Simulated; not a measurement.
# 1-butyl-3-methylimidazolium nonaflate (C12H15F9N2O3S): a spread of methods and bases, part 2 of 2

Gaussian basis; the settings change from run to run. The steps go on from the part before.

**5. CAM-B3LYP/def2-mTZVP**

This run has atoms shaken by 0.03 Å, density fitting with def2-universal-jkfit, finite nuclei, the search for lower states set to off.

Input file in.yaml:

```yaml
crystal:
  periodic: [false, false, false]
  atoms:
    - {symbol: C, position_ang: [-5.207433, -2.273156, 0.484030]}
    - {symbol: C, position_ang: [-4.135816, -1.274615, 1.106745]}
    - {symbol: C, position_ang: [-3.202644, -0.689188, 0.092679]}
    - {symbol: C, position_ang: [-2.132771, 0.276222, 0.612080]}
    - {symbol: N, position_ang: [-1.239185, -0.435457, 1.606200]}
    - {symbol: C, position_ang: [-1.280512, -0.200650, 2.990152]}
    - {symbol: C, position_ang: [-0.139877, -0.892735, 3.499284]}
    - {symbol: N, position_ang: [0.535465, -1.415576, 2.350955]}
    - {symbol: C, position_ang: [1.859904, -1.985847, 2.382328]}
    - {symbol: C, position_ang: [-0.159721, -1.070639, 1.287682]}
    - {symbol: H, position_ang: [-5.805915, -1.757080, -0.281652]}
    - {symbol: H, position_ang: [-5.905226, -2.698617, 1.237064]}
    - {symbol: H, position_ang: [-4.705174, -3.131143, -0.047896]}
    - {symbol: H, position_ang: [-4.701077, -0.552935, 1.642377]}
    - {symbol: H, position_ang: [-3.573992, -1.891364, 1.849772]}
    - {symbol: H, position_ang: [-2.706173, -1.581592, -0.450585]}
    - {symbol: H, position_ang: [-3.770333, -0.247784, -0.729298]}
    - {symbol: H, position_ang: [-1.513048, 0.659357, -0.195537]}
    - {symbol: H, position_ang: [-2.684047, 1.061351, 1.204269]}
    - {symbol: H, position_ang: [-2.023167, 0.311008, 3.492509]}
    - {symbol: H, position_ang: [0.208193, -0.943187, 4.473419]}
    - {symbol: H, position_ang: [1.842628, -3.025620, 1.906898]}
    - {symbol: H, position_ang: [2.248502, -2.067465, 3.375959]}
    - {symbol: H, position_ang: [2.487957, -1.405499, 1.764034]}
    - {symbol: H, position_ang: [0.142444, -1.218452, 0.267934]}
    - {symbol: O, position_ang: [2.537538, 0.064036, 0.224959]}
    - {symbol: S, position_ang: [1.456643, 1.079492, -0.024330]}
    - {symbol: O, position_ang: [0.426510, 0.638981, -1.047577]}
    - {symbol: O, position_ang: [0.842836, 1.729416, 1.200063]}
    - {symbol: C, position_ang: [2.287647, 2.536318, -0.763910]}
    - {symbol: F, position_ang: [1.320352, 3.376301, -1.304034]}
    - {symbol: F, position_ang: [2.985981, 3.168700, 0.123740]}
    - {symbol: C, position_ang: [3.295157, 2.232637, -2.043084]}
    - {symbol: F, position_ang: [4.381669, 1.594764, -1.439564]}
    - {symbol: F, position_ang: [3.733164, 3.404059, -2.456452]}
    - {symbol: C, position_ang: [2.817760, 1.388455, -3.219960]}
    - {symbol: F, position_ang: [2.701906, 0.019084, -2.798731]}
    - {symbol: F, position_ang: [1.532690, 1.779301, -3.547176]}
    - {symbol: C, position_ang: [3.633347, 1.441332, -4.369594]}
    - {symbol: F, position_ang: [3.228554, 0.449590, -5.278746]}
    - {symbol: F, position_ang: [3.574914, 2.560464, -5.042923]}
    - {symbol: F, position_ang: [4.957697, 1.151712, -4.145325]}
basis:
  gaussian: {orbitals: def2-mTZVP, fitting: {mean_field: def2-universal-jkfit}, nuclear_model: gaussian}
hamiltonian: {xc: {name: CAM-B3LYP}}
scf: {lower_state_search: off}
output: {forces: true}
```

On the command line:

```
> dft run in.yaml --threads 2 --pin off --events-out ev --progress --plain --max-ram 32768MiB --backend cuda --devices 0, --max-vram 18GiB
```

The log of the run:

```text
Functional definition: CAM-B3LYP
  name "CAM-B3LYP"
  cite "Yanai, Tew & Handy, Chem. Phys. Lett. 393, 51 (2004) doi:10.1016/j.cplett.2004.06.011"
  cite "Iikura, Tsuneda, Yanai & Hirao, J. Chem. Phys. 115, 3540 (2001) doi:10.1063/1.1383587"
  cite "Becke, Phys. Rev. A 38, 3098 (1988) doi:10.1103/PhysRevA.38.3098"
  cite "Lee, Yang & Parr, Phys. Rev. B 37, 785 (1988) doi:10.1103/PhysRevB.37.785"
  cite "Vosko, Wilk & Nusair, Can. J. Phys. 58, 1200 (1980) doi:10.1139/p80-159"
  parameter alpha = 0.19
  parameter beta = 0.46
  parameter omega = 0.33/bohr
  parameter ac = 0.81
  # Exact exchange under (alpha + beta erf(omega r))/r, Becke's under what is left of 1/r.
  exchange = (1 - alpha - beta)*b88_x + beta*b88_x_sr(omega) + alpha*exact_x + beta*exact_x_lr(omega)
  correlation = (1 - ac)*vwn5_c + ac*lyp_c
these checks for a lower state are left out or cut short: stability, starts, cluster_reference, orbital_swaps, neighbouring_geometries, increment
2376 factors; integrals over basis functions are off by at most 1.6e0 eV
2376 factors; integrals over basis functions are off by at most 3.1e-6 eV
mean field evaluation 1: about -57067.5278 eV, gradient 1.3e2 eV
mean field evaluation 2: about -57044.6409 eV, gradient 1.8e2 eV
mean field evaluation 4: about -57094.9206 eV, gradient 6.8e0 eV
mean field evaluation 8: about -57095.0151 eV, gradient 2.8e-1 eV
mean field evaluation 16: about -57095.0152 eV, gradient 2.6e-4 eV
mean field -57095.01521816 eV, -2098.2031088760 hartree, gradient 6.7e-6 eV, S^2 0.000000; 0 other end points of the search recorded, 0 dependent functions left out
the calculation of the forces begins
reference -57095.01547376 eV, -2098.2031182694 hartree; 111, 111 occupied and 465, 465 virtual orbitals, 2376 factors
Total energy: -57095.01547376 eV, -2098.2031182694 hartree
Atom 0 at    -5.207433    -2.273156     0.484030 Å, force     0.874561     0.008238    -0.371091 eV/Å
Atom 1 at    -4.135816    -1.274615     1.106745 Å, force    -0.738085    -2.733288     0.122064 eV/Å
Atom 2 at    -3.202644    -0.689188     0.092679 Å, force     1.013272    -1.704042    -1.576598 eV/Å
Atom 3 at    -2.132771     0.276222     0.612080 Å, force    -1.284404    -0.648971     1.129537 eV/Å
Atom 4 at    -1.239185    -0.435457     1.606200 Å, force    -2.139143     2.516315     1.028398 eV/Å
Atom 5 at    -1.280512    -0.200650     2.990152 Å, force     4.477969    -3.602072    -0.777085 eV/Å
Atom 6 at    -0.139877    -0.892735     3.499284 Å, force    -2.625529     1.521333    -4.244894 eV/Å
Atom 7 at     0.535465    -1.415576     2.350955 Å, force    -1.077207     1.005501     2.888837 eV/Å
Atom 8 at     1.859904    -1.985847     2.382328 Å, force    -0.292934    -2.561164    -1.311998 eV/Å
Atom 9 at    -0.159721    -1.070639     1.287682 Å, force     0.980232    -0.979636    -0.872365 eV/Å
Atom 10 at    -5.805915    -1.757080    -0.281652 Å, force     0.090518    -0.102303     0.280556 eV/Å
Atom 11 at    -5.905226    -2.698617     1.237064 Å, force     0.585854     0.387227    -0.358841 eV/Å
Atom 12 at    -4.705174    -3.131143    -0.047896 Å, force    -0.411306     0.807275     0.628723 eV/Å
Atom 13 at    -4.701077    -0.552935     1.642377 Å, force    -0.303749     0.976419     0.568761 eV/Å
Atom 14 at    -3.573992    -1.891364     1.849772 Å, force    -0.265520     0.654165    -0.359668 eV/Å
Atom 15 at    -2.706173    -1.581592    -0.450585 Å, force    -0.400079     1.307495     0.844358 eV/Å
Atom 16 at    -3.770333    -0.247784    -0.729298 Å, force     0.045507     0.484109     0.191869 eV/Å
Atom 17 at    -1.513048     0.659357    -0.195537 Å, force     0.017738     0.231199     0.322733 eV/Å
Atom 18 at    -2.684047     1.061351     1.204269 Å, force     1.040545    -0.470031    -0.744919 eV/Å
Atom 19 at    -2.023167     0.311008     3.492509 Å, force    -1.333185     0.924740     0.630597 eV/Å
Atom 20 at     0.208193    -0.943187     4.473419 Å, force     0.751086    -0.306896     1.411730 eV/Å
Atom 21 at     1.842628    -3.025620     1.906898 Å, force    -0.069677     1.271564     0.822618 eV/Å
Atom 22 at     2.248502    -2.067465     3.375959 Å, force    -0.071167     0.099658     0.544118 eV/Å
Atom 23 at     2.487957    -1.405499     1.764034 Å, force     0.775950     0.832400    -0.471597 eV/Å
Atom 24 at     0.142444    -1.218452     0.267934 Å, force     0.081421    -0.234142    -0.084187 eV/Å
Atom 25 at     2.537538     0.064036     0.224959 Å, force    -1.031016     1.050597    -0.157787 eV/Å
Atom 26 at     1.456643     1.079492    -0.024330 Å, force    -1.327020    -0.429923     0.928783 eV/Å
Atom 27 at     0.426510     0.638981    -1.047577 Å, force     1.292472     0.446725     1.022327 eV/Å
Atom 28 at     0.842836     1.729416     1.200063 Å, force     0.776262    -1.100050    -1.301928 eV/Å
Atom 29 at     2.287647     2.536318    -0.763910 Å, force    -0.591901    -0.159275    -4.029664 eV/Å
Atom 30 at     1.320352     3.376301    -1.304034 Å, force     0.784420    -0.553460     0.884224 eV/Å
Atom 31 at     2.985981     3.168700     0.123740 Å, force     0.683602     0.749842     0.850913 eV/Å
Atom 32 at     3.295157     2.232637    -2.043084 Å, force     0.718914    -0.996984     3.732631 eV/Å
Atom 33 at     4.381669     1.594764    -1.439564 Å, force    -0.932246     0.419800    -0.985590 eV/Å
Atom 34 at     3.733164     3.404059    -2.456452 Å, force     0.118542     0.924149    -0.673114 eV/Å
Atom 35 at     2.817760     1.388455    -3.219960 Å, force    -4.655000    -2.504893     4.241365 eV/Å
Atom 36 at     2.701906     0.019084    -2.798731 Å, force     0.649063     2.795936    -0.842785 eV/Å
Atom 37 at     1.532690     1.779301    -3.547176 Å, force     1.547080    -0.196012     0.013807 eV/Å
Atom 38 at     3.633347     1.441332    -4.369594 Å, force     3.721276    -2.685518    -5.897914 eV/Å
Atom 39 at     3.228554     0.449590    -5.278746 Å, force     0.161436     1.133092     1.333770 eV/Å
Atom 40 at     3.574914     2.560464    -5.042923 Å, force    -0.168539     0.906893     0.208838 eV/Å
Atom 41 at     4.957697     1.151712    -4.145325 Å, force    -1.470011     0.513991     0.430468 eV/Å
Dipole moment:    -1.361730    -1.138080     1.520983 e Å
Checks for a lower state left out: stability, starts, cluster_reference, orbital_swaps, neighbouring_geometries, increment
```

Run time: 14 s. Hardware: 1 × H100 (card shared with other runs) with 2 threads of AMD EPYC 7R13, shared host; peak host memory 1.4 GiB.

Largest force 7.473 eV/Å, dipole 11.23 D.

**6. All runs side by side**

```tsv
level	charge	multiplicity	geometry	functions	energy (eV)	time
LC-wPBE/def2-TZVPP	0	1	relaxed	1058	-57085.971	18 s
r2SCAN/cc-pVTZ	0	1	scaled, point charge	1024	-57087.606	16 s
wB97M-V/cc-pVTZ	-1	2	relaxed	1024	-57099.399	46 s
CAM-B3LYP/def2-mTZVP	0	1	shaken	576	-57095.015	14 s
```

**7. Summary of results**

The summary covers parts 1 to 2.

| quantity | value |
| --- | --- |
| runs | 4 |
| quickest | CAM-B3LYP/def2-mTZVP, 14 s |
| slowest | wB97M-V/cc-pVTZ, 46 s |

The runs differ in state or geometry as well as level, so their energies can't be set against each other. wB97M-V/cc-pVTZ took 3 times as long as CAM-B3LYP/def2-mTZVP. The jobs differ in tasks and options as well as level.
